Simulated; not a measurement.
NaAlO3:

```
CELL_PARAMETERS angstrom
3.75438 0.00000 0.00000
0.00000 3.75438 0.00000
0.00000 0.00000 3.75438
ATOMIC_POSITIONS crystal
Al 0.50000 0.50000 0.50000
Na 0.00000 0.00000 0.00000
O 0.00000 0.50000 0.50000
O 0.50000 0.00000 0.50000
O 0.50000 0.50000 0.00000
```

The cell comes from a database or a generator and needn't be the stable form of this composition.

* Program: an electronic-structure code
* Task: relaxation of cell and atoms
* Functional: PBEsol
* Potentials or basis: built-in PAW earlier set
* Cutoff: 930 eV (not typed: the program's choice for these potentials)
* k mesh: 7 × 7 × 7
* Occupations: fermi-dirac, width 0.05 eV
* Spin: no spin polarisation

At the start: volume 10.58 Å³/atom.

Where does the relaxation end?

It ends after 5 steps and the volume is 10.16 Å³/atom (-4.0 %); space group Pm-3m (No. 221, to 0.05 Å).

Step by step:
```csv
step,energy change (eV),largest force (eV/Å),volume (Å³)
1,0.0000,0.0000,52.92
2,-0.0248,0.0000,51.96
3,-0.0360,0.0000,50.72
4,-0.0360,0.0000,50.80
5,-0.0359,0.0000,50.80
```

Final structure:
```
Al Na O
1.0
     3.70356    0.00000    0.00000
     0.00000    3.70356    0.00000
     0.00000    0.00000    3.70356
Al Na O
1 1 3
Cartesian
  1.8518 1.8518 1.8518
  0.0000 0.0000 0.0000
  0.0000 1.8518 1.8518
  1.8518 0.0000 1.8518
  1.8518 1.8518 0.0000
```

Caveat: the plane-wave basis is chosen anew once the cell has moved, so the energies of steps on either side of that aren't comparable; the PAW data sets come from PBE, with cores solved anew for the run's functional, which leaves a small shift of forces and pressure.

Timing: the PBEsol cell relaxation behind this (5 atoms in its input) needed 15 s on 2 threads of Arm Neoverse V1, with a peak memory of 0.45 GiB. Command: `dft run input.yaml --threads 2 --pin off --max-ram 5632MiB --backend cpu --events-out ev --progress --plain --runs-dir out`. The host was shared with other jobs. The program was a development build.
